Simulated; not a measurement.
**LaMg3: response to strain**

Aim: deform LaMg3 (equal xx and yy strain of +1 %) and compute stress, forces and field gradients with LAPW, PAW and all-electron datasets made for the crystal.

Computed with an electronic-structure code (DFT LDA, scalar-relativistic, unless a step's input says otherwise).

### Step 1. Starting point

It takes space group Fm-3m (No. 225, cubic). The conventional cell has a = 7.493 Å, b = 7.493 Å, c = 7.493 Å, α = 90.00°, β = 90.00°, γ = 90.00°. Around La (site symmetry m-3m) lie 8 Mg at 3.24 Å. Mg (site symmetry m-3m) is surrounded by 8 Mg at 3.24 Å. Around Mg (site symmetry -43m) lie 4 La at 3.24 Å and 4 Mg at 3.24 Å.

As a file:

```
La Mg
1.0
     0.00000    3.74650    3.74650
     3.74650    0.00000    3.74650
     3.74650    3.74650    0.00000
La Mg
1 3
Direct
  0.00000 0.00000 0.00000
  0.50000 0.50000 0.50000
  0.25000 0.25000 0.25000
  0.75000 0.75000 0.75000
```

Atoms are numbered in the order of the input: La1, Mg2, Mg3, Mg4.

### Step 2. After the deformation

Space group Fm-3m before, I4/mmm after.

### Step 3. LAPW, all electrons

Input file input.yaml:

```yaml
crystal:
  lattice:
    - [0.0, 3.783965, 3.7465]
    - [3.783965, 0.0, 3.7465]
    - [3.783965, 3.783965, 0.0]
  atoms:
    - { symbol: La, position: [0.0, 0.0, 0.0] }
    - { symbol: Mg, position: [0.5, 0.5, 0.5] }
    - { symbol: Mg, position: [0.25, 0.25, 0.25] }
    - { symbol: Mg, position: [0.75, 0.75, 0.75] }
kpoints:
  mp_grid: { grid: [9, 9, 9] }
  band_path:
    path:
      - [0.0, 0.0, 0.0]
      - [0.0, 0.5, 0.5]
      - [0.25, 0.75, 0.5]
      - [0.0, 0.5, 0.0]
      - [0.0, 0.0, 0.0]
      - [0.5, 0.5, 0.0]
      - [0.3775125, 0.6224875, 0.0]
      - [-0.3775125, 0.3775125, 0.0]
      - [0.0, 0.0, 0.0]
    npoints: 5
scf:
  occupations: { method: fermi_dirac, width: 0.03 }
hamiltonian:
  xc: lda
  pseudopotentials: { kind: all_electron, lapw: { basis_error: 0.0005 } }
output:
  forces: true
  stress: true
  eigenvalues: true
```

Command:

```console
$ dft run input.yaml --threads 1 --pin off --max-ram 4096MiB --backend cpu --events-out ev --progress --plain --runs-dir out
```

The program printed:

```text
LAPW: plane waves up to 6.146 Å⁻¹, error target 5.0e-4 eV per atom; small_component_spin mean_spin; Mg in spheres of 1.491 Å, 10 of its electrons in bands, Dirac shells []; La in spheres of 1.776 Å, 27 of its electrons in bands, Dirac shells []
Engine: dft
Pseudopotentials: kind: all_electron
Pseudopotential: La, LAPW, valence charge 27, Koelling and Harmon's equation, gaussian nucleus
Pseudopotential: Mg, LAPW, valence charge 10, Koelling and Harmon's equation, gaussian nucleus
Functional definition: SPW92
  exchange = slater_x
  correlation = pw_c
Crystal: 4 atoms, lattice volume = 107.288 Å³
Basis set: ecut = 143.93676750827635 eV, 411 PW (Γ), exchange–correlation at level 2
Bands: 35, of which v1, the nominal top of the filled ones, is band 29 counted from 1 (28 counted from 0)
Symmetry: 16 space group operations
Space group: I4/mmm (ITA 139), of the structure as read, at distance tolerance 4.8e-5 Å
k-points: 75 of 729
Non-local potential: La, projectors of the file, none
Non-local potential: Mg, projectors of the file, none
Initial density: superposition of atomic densities (chi_scale 0.1, normalization cell, long waves kept (reshape's long-wave potential 0.00 eV rms))
Initial wavefunctions: plane waves of lowest kinetic energy (no species holds an atomic orbital)
Functional: x = slater, c = lda
iter 1 solved again at ethr=7.59e-4 eV; its pass at ethr=1.00e-1 eV (dr2=4.33e-1 eV) is discarded
SCF iter   1: F=—  HF=-247222.790396 eV  |F-HF|=—  |Δ(HF+E_count)|=         —  Δρ=1.24e-2  dr2=4.34e-1  ethr=7.59e-4  ⟨swp⟩=2.0  Hψ=17682  notcnv=0
preconditioner: auto → Kerker (q_TF=auto, 2.455 Å⁻¹)  [metal: Δε(μ)=0.009 eV  Ē_g=2.800 eV  σ=0.030 eV  W_gap=0.07  n_scr=26 (ndim 8)  ℏωp=10.8 eV  f_vac=0.000  D(μ)=3.37/eV (n_scr^D=26)]
SCF iter   2: F=—  HF=-247222.621457 eV  |F-HF|=—  |Δ(HF+E_count)|=   1.69e-1  Δρ=6.67e-3  dr2=8.91e-2  ethr=7.59e-4  ⟨swp⟩=3.0  Hψ=9041  notcnv=0
SCF iter   3: F=—  HF=-247222.593076 eV  |F-HF|=—  |Δ(HF+E_count)|=   2.84e-2  Δρ=4.66e-3  dr2=5.56e-2  ethr=1.56e-4  ⟨swp⟩=2.5  Hψ=8529  notcnv=0
SCF iter   4: F=—  HF=-247222.578783 eV  |F-HF|=—  |Δ(HF+E_count)|=   1.43e-2  Δρ=1.94e-3  dr2=8.29e-3  ethr=9.75e-5  ⟨swp⟩=2.6  Hψ=8331  notcnv=0
iter 5 solved again at ethr=9.91e-7 eV; its pass at ethr=1.45e-5 eV (dr2=5.65e-4 eV) is discarded
SCF iter   5: F=—  HF=-247222.578826 eV  |F-HF|=—  |Δ(HF+E_count)|=   4.29e-5  Δρ=4.59e-4  dr2=5.60e-4  ethr=9.91e-7  ⟨swp⟩=2.0  Hψ=13323  notcnv=0
SCF iter   6: F=—  HF=-247222.578723 eV  |F-HF|=—  |Δ(HF+E_count)|=   1.03e-4  Δρ=1.85e-4  dr2=8.87e-5  ethr=9.83e-7  ⟨swp⟩=2.0  Hψ=8009  notcnv=0
SCF iter   7: F=—  HF=-247222.578698 eV  |F-HF|=—  |Δ(HF+E_count)|=   2.49e-5  Δρ=8.10e-5  dr2=1.54e-5  ethr=1.56e-7  ⟨swp⟩=2.1  Hψ=8020  notcnv=0
SCF iter   8: F=—  HF=-247222.578695 eV  |F-HF|=—  |Δ(HF+E_count)|=   3.36e-6  Δρ=2.41e-5  dr2=1.05e-6  ethr=2.71e-8  ⟨swp⟩=2.8  Hψ=8102  notcnv=0
SCF iter   9: F=—  HF=-247222.578695 eV  |F-HF|=—  |Δ(HF+E_count)|=   4.83e-8  Δρ=6.60e-6  dr2=6.56e-8  ethr=1.85e-9  ⟨swp⟩=2.0  Hψ=8009  notcnv=0
SCF iter  10: F=-247222.578695 eV  HF=-247222.578695 eV  |F-HF|=1.37e-8  |Δ(HF+E_count)|=   2.59e-8  Δρ=2.39e-6  dr2=1.54e-8  ethr=1.15e-10  ⟨swp⟩=2.9  Hψ=8137  notcnv=0
SCF 1 converged in 10 iterations: F = -247222.578695 eV  dr2 = 1.54e-8
NSCF: frozen V_eff on 41 k-points
SCF converged after 10 iterations
Free energy (F): -247222.578695 eV
Harris-Foulkes:  -247222.578695 eV  (|F-HF|=1.37e-8)
Internal energy: -247222.568874 eV  (E = F + TS)
E sigma→0 (E₀):  -247222.573784 eV
Entropy (-TS):   -0.009821 eV (-2.455 meV/atom)
Fermi energy:    7.937144 eV
--- Per-component energies (eV) ---
  E_band       = -3076.514227
  E_kinetic    = 262865.456361
  E_xc         = -6647.387397
  E_electrostatic = -503440.637838  (all electrons and nuclei)
  E_smearing   = -0.009821  (= −TS)
  E_closure    = 0.000000  (closes the sum)
  E_atoms      = -247211.326987  (free atoms, spherical and without spin; not in F)
  Σ components = -247222.578695   (vs F -247222.578695, Δ=0.00e0)
  Basis errors (estimates in eV, not in F): energy 1.5e-4 per atom: plane waves 1.4e-4 (7.4e-5 summed), levels above the bands 6.6e-24, relativity 2.2e-9, radial functions 1.4e-5, core shells 5.4e-7; eigenvalues (radial functions only) 7.3e-7; not estimated: angular momenta, meshes, grids; target (lapw.basis_error) 5.0e-4; muffin-tin radii Mg 1.491 Å, La 1.776 Å
--- Forces (eV/Å), atoms counted from 1 ---
  atom   1  La    -0.00000000     0.00000000    -0.00000000
  atom   2  Mg     0.00000000    -0.00000000    -0.00000000
  atom   3  Mg     0.00000000     0.00000000     0.00000000
  atom   4  Mg     0.00000000     0.00000000     0.00000000
  max |Σ_I F_I| component: 2.22e-31 eV/Å
--- Stress (GPa, compression-positive) ---
       -3.072999       0.000000       0.000000
        0.000000      -3.072999       0.000000
        0.000000       0.000000      -2.811531
  P = ⅓ Tr σ = -2.9858 GPa (-29.858 kbar)
--- Band table (eV; the first three rows and the last of 75) ---
  k-point 0: bands = ["-184.9909", "-184.9909", "-184.9903", "-89.3493", "-89.3483", "-89.3453", "-89.3450", "-89.3450", "-67.1246", "-67.0741", "-67.0739", "-34.5415", "-34.5412", "-34.5412", "-34.4958", "-34.4957", "-34.4957", "-34.4933", "-34.4933", "-34.4932", "-25.0386", "-8.7055", "-8.7055", "-8.7006", "2.2439", "7.1520", "7.1520", "7.1526", "8.6452", "8.7131", "8.7574", "9.0143", "9.0143", "9.0405", "9.5639"]
  k-point 1: bands = ["-184.9909", "-184.9909", "-184.9903", "-89.3493", "-89.3483", "-89.3453", "-89.3450", "-89.3450", "-67.1246", "-67.0741", "-67.0739", "-34.5415", "-34.5412", "-34.5412", "-34.4957", "-34.4956", "-34.4955", "-34.4935", "-34.4934", "-34.4933", "-25.0383", "-8.7123", "-8.7066", "-8.7027", "2.3657", "6.8248", "7.1935", "7.1974", "8.4195", "8.4505", "8.7888", "8.9991", "9.2623", "9.2797", "9.5649"]
  k-point 2: bands = ["-184.9909", "-184.9909", "-184.9903", "-89.3493", "-89.3483", "-89.3453", "-89.3450", "-89.3450", "-67.1246", "-67.0741", "-67.0739", "-34.5415", "-34.5413", "-34.5412", "-34.4955", "-34.4954", "-34.4952", "-34.4939", "-34.4935", "-34.4935", "-25.0376", "-8.7318", "-8.7094", "-8.7056", "2.7180", "6.1832", "7.2205", "7.2390", "8.2589", "8.2689", "8.6102", "9.2320", "9.4327", "9.4415", "9.5666"]
  k-point 74: bands = ["-184.9909", "-184.9909", "-184.9903", "-89.3493", "-89.3483", "-89.3453", "-89.3450", "-89.3450", "-67.1246", "-67.0741", "-67.0740", "-34.5416", "-34.5416", "-34.5411", "-34.4963", "-34.4949", "-34.4949", "-34.4937", "-34.4937", "-34.4934", "-25.0354", "-8.7620", "-8.7325", "-8.7281", "4.5793", "5.2852", "5.5446", "7.4090", "7.6028", "9.0989", "9.2578", "9.4341", "9.4834", "9.4904", "9.5081"]
```

Wall time 46 s (1 thread of Arm Neoverse V1, shared host); peak memory 0.49 GiB.

In short: pressure -2.99 GPa; no gap.

### Step 4. Frozen-core PAW

Input file input.yaml:

```yaml
crystal:
  lattice:
    - [0.0, 3.783965, 3.7465]
    - [3.783965, 0.0, 3.7465]
    - [3.783965, 3.783965, 0.0]
  atoms:
    - { symbol: La, position: [0.0, 0.0, 0.0] }
    - { symbol: Mg, position: [0.5, 0.5, 0.5] }
    - { symbol: Mg, position: [0.25, 0.25, 0.25] }
    - { symbol: Mg, position: [0.75, 0.75, 0.75] }
kpoints:
  mp_grid: { grid: [9, 9, 9] }
scf:
  occupations: { method: fermi_dirac, width: 0.03 }
hamiltonian:
  xc: lda
  pseudopotentials: { kind: paw }
output:
  forces: true
  stress: true
  eigenvalues: true
  efg: { contact_densities: true }
```

Command:

```console
$ dft run input.yaml --threads 1 --pin off --max-ram 4096MiB --backend cpu --events-out ev --progress --plain --runs-dir out
```

The program printed:

```text
La: output.efg is read without spin–orbit coupling, which moves field gradients at and beside such atoms by some per cent and up to a factor of two; PAW files take it under magnetization.noncollinear and magnetization.spin_orbit
[... 1 set-up line as earlier in the session ...]
Pseudopotentials: kind: paw
Pseudopotential: La, paw, valence charge 11, recommended cutoff 420 eV (normal)
Pseudopotential: Mg, paw, valence charge 10, recommended cutoff 420 eV (normal)
[... 3 set-up lines as earlier in the session ...]
Crystal: 4 atoms, lattice volume = 107.288 Å³
Basis set: ecut = 420 eV, 2085 PW (Γ)
Bands: 25, of which v1, the nominal top of the filled ones, is band 21 counted from 1 (20 counted from 0)
[... 2 set-up lines as earlier in the session ...]
k-points: 75 of 729
Non-local potential: La, projectors of the file, l = 0: 3, l = 1: 2, l = 2: 2, l = 3: 3
Non-local potential: Mg, projectors of the file, l = 0: 3, l = 1: 2, l = 2: 1
PAW form: soft (Blöchl's): semilocal exchange-correlation on the pseudo side does not see the compensation charge
PAW frozen core: La, regenerated for the run's functional, and the local potential with it (the file was generated under x = pbe(κ = 0.804, μ = 0.2195149727645171), c = pbe(β = 0.06672455060314922))
PAW frozen core: Mg, regenerated for the run's functional, and the local potential with it (the file was generated under x = pbe(κ = 0.804, μ = 0.2195149727645171), c = pbe(β = 0.06672455060314922))
PAW one-centre angular grid: La, 590 points (default); XC on 64 Gauss nodes
PAW one-centre angular grid: Mg, 110 points (default); XC on 64 Gauss nodes
Initial density: superposition of atomic densities (neutral atoms: chi_scale 0, normalization atom), corrected by the library's trained network
Initial wavefunctions: pseudopotential atomic-orbital guess
[... 1 set-up line as earlier in the session ...]
SCF iter   1: F=—  HF=-11781.384755 eV  |F-HF|=—  |Δ(HF+E_count)|=         —  Δρ=5.88e-3  dr2=1.77e-2  ethr=1.77e-3  ⟨swp⟩=5.4  Hψ=7479  notcnv=0
preconditioner: auto → Kerker (q_TF=auto, 2.324 Å⁻¹)  [metal: Δε(μ)=0.027 eV  Ē_g=3.084 eV  σ=0.030 eV  W_gap=0.22  n_scr=14 (ndim 8)  ℏωp=10.8 eV  f_vac=0.000  D(μ)=3.52/eV (n_scr^D=26)]
SCF iter   2: F=—  HF=-11781.371893 eV  |F-HF|=—  |Δ(HF+E_count)|=   1.29e-2  Δρ=2.23e-3  dr2=2.87e-3  ethr=4.31e-5  ⟨swp⟩=3.0  Hψ=4639  notcnv=0
SCF iter   3: F=—  HF=-11781.370936 eV  |F-HF|=—  |Δ(HF+E_count)|=   9.57e-4  Δρ=6.25e-4  dr2=4.89e-4  ethr=6.99e-6  ⟨swp⟩=3.3  Hψ=4019  notcnv=0
SCF iter   4: F=—  HF=-11781.370901 eV  |F-HF|=—  |Δ(HF+E_count)|=   3.56e-5  Δρ=1.31e-4  dr2=2.26e-5  ethr=1.19e-6  ⟨swp⟩=2.1  Hψ=2183  notcnv=0
SCF iter   5: F=—  HF=-11781.370894 eV  |F-HF|=—  |Δ(HF+E_count)|=   6.15e-6  Δρ=3.42e-5  dr2=1.89e-6  ethr=5.52e-8  ⟨swp⟩=2.0  Hψ=2542  notcnv=0
SCF iter   6: F=—  HF=-11781.370894 eV  |F-HF|=—  |Δ(HF+E_count)|=   3.29e-7  Δρ=1.26e-5  dr2=2.59e-7  ethr=4.60e-9  ⟨swp⟩=2.0  Hψ=2454  notcnv=0
SCF iter   7: F=-11781.370894 eV  HF=-11781.370894 eV  |F-HF|=4.67e-10  |Δ(HF+E_count)|=   3.98e-8  Δρ=1.27e-6  dr2=1.70e-9  ethr=2.44e-10  ⟨swp⟩=7.3  Hψ=8397  notcnv=0
SCF 1 converged in 7 iterations: F = -11781.370894 eV  dr2 = 1.70e-9
SCF converged after 7 iterations
Free energy (F): -11781.370894 eV
Harris-Foulkes:  -11781.370894 eV  (|F-HF|=4.67e-10)
Internal energy: -11781.361064 eV  (E = F + TS)
E sigma→0 (E₀):  -11781.365979 eV
Entropy (-TS):   -0.009830 eV (-2.458 meV/atom)
Fermi energy:    7.053166 eV
--- Per-component energies (eV) ---
  E_band       = -1109.630481
  E_kinetic    = 417.225577
  E_local      = -5265.760678  (includes V_loc(G=0)·N_el)
  E_nonlocal   = 388.477433
  E_hartree    = 1880.116429
  E_xc         = -222.300330
  E_vxc        = -256.543073  (∫ρ·V_xc dr)
  E_paw        = -6057.596295  (= ΣΔE_a)
  E_vpaw       = -153.261203  (= ΣTr[D̂ρ^β])
  E_aug_tail   = 0.000001  (compensation charges beyond the density's cutoff)
  E_ewald      = -2922.297355
  E_core_change = 0.774154  (= ΣΔE_core)
  E_smearing   = -0.009830  (= −TS)
  E_closure    = 0.000000  (closes the sum)
  Σ components = -11781.370894   (vs F -11781.370894, Δ=0.00e0)
--- Forces (eV/Å), atoms counted from 1 ---
  atom   1  La    -0.00000000     0.00000000     0.00000000
  atom   2  Mg     0.00000000    -0.00000000    -0.00000000
  atom   3  Mg     0.00000000     0.00000000     0.00000000
  atom   4  Mg     0.00000000     0.00000000     0.00000000
  max |Σ_I F_I| component: 6.94e-18 eV/Å
--- Stress (GPa, compression-positive) ---
       -3.096388       0.000000       0.000000
        0.000000      -3.096388       0.000000
        0.000000       0.000000      -2.834281
  P = ⅓ Tr σ = -3.0090 GPa (-30.090 kbar)
--- PAW observables at the nuclei: V_zz in 10²¹ V/m², potentials from the cell's mean, atoms counted from 1 ---
  atom   1  La V_zz =    -0.444945   η = 0.0000   by run symmetry: allowed
            electrostatic potential = -9870.225871 V   contact ρ = 2238438.255559 e/Å³
  atom   2  Mg V_zz =    -0.022256   η = 0.0000   by run symmetry: allowed
            electrostatic potential = -1100.782001 V   contact ρ = 7717.039361 e/Å³
  atom   3  Mg V_zz =    -0.000088   η = 0.0000   by run symmetry: allowed
            electrostatic potential = -1100.963911 V   contact ρ = 7719.523231 e/Å³
  atom   4  Mg V_zz =    -0.000088   η = 0.0000   by run symmetry: allowed
            electrostatic potential = -1100.963911 V   contact ρ = 7719.523231 e/Å³
--- Band table (eV; the first three rows and the last of 75) ---
  k-point 0: bands = ["-68.0158", "-67.9638", "-67.9636", "-35.4404", "-35.4401", "-35.4401", "-35.3929", "-35.3927", "-35.3927", "-35.3904", "-35.3904", "-35.3903", "-25.9269", "-9.5898", "-9.5898", "-9.5849", "1.3615", "6.2695", "6.2695", "6.2700", "7.7488", "7.8313", "7.8756", "8.1144", "8.1144"]
  k-point 1: bands = ["-68.0158", "-67.9638", "-67.9636", "-35.4404", "-35.4402", "-35.4401", "-35.3928", "-35.3927", "-35.3926", "-35.3906", "-35.3905", "-35.3904", "-25.9266", "-9.5966", "-9.5909", "-9.5870", "1.4833", "5.9421", "6.3108", "6.3147", "7.5355", "7.5664", "7.8915", "8.0997", "8.3605"]
  k-point 2: bands = ["-68.0158", "-67.9638", "-67.9636", "-35.4405", "-35.4402", "-35.4401", "-35.3926", "-35.3925", "-35.3923", "-35.3910", "-35.3906", "-35.3906", "-25.9259", "-9.6161", "-9.5936", "-9.5899", "1.8357", "5.3006", "6.3378", "6.3563", "7.3751", "7.3850", "7.7176", "8.3268", "8.5249"]
  k-point 74: bands = ["-68.0158", "-67.9637", "-67.9637", "-35.4405", "-35.4405", "-35.4400", "-35.3934", "-35.3921", "-35.3920", "-35.3908", "-35.3907", "-35.3904", "-25.9237", "-9.6463", "-9.6167", "-9.6124", "3.6969", "4.4027", "4.6624", "6.5249", "6.7183", "8.2124", "8.3602", "8.5238", "8.5728"]
```

Run time: 13 s. Hardware: 1 thread of Arm Neoverse V1, shared host; peak memory 0.49 GiB.

This run gives: pressure -3.01 GPa; no gap; Vzz La1 -0.44 (η = 0.00), Mg2 -0.02 (η = 0.00), Mg3 0 (by symmetry or below 0.004) (10²¹ V/m²).

[end of part 1 of 2]
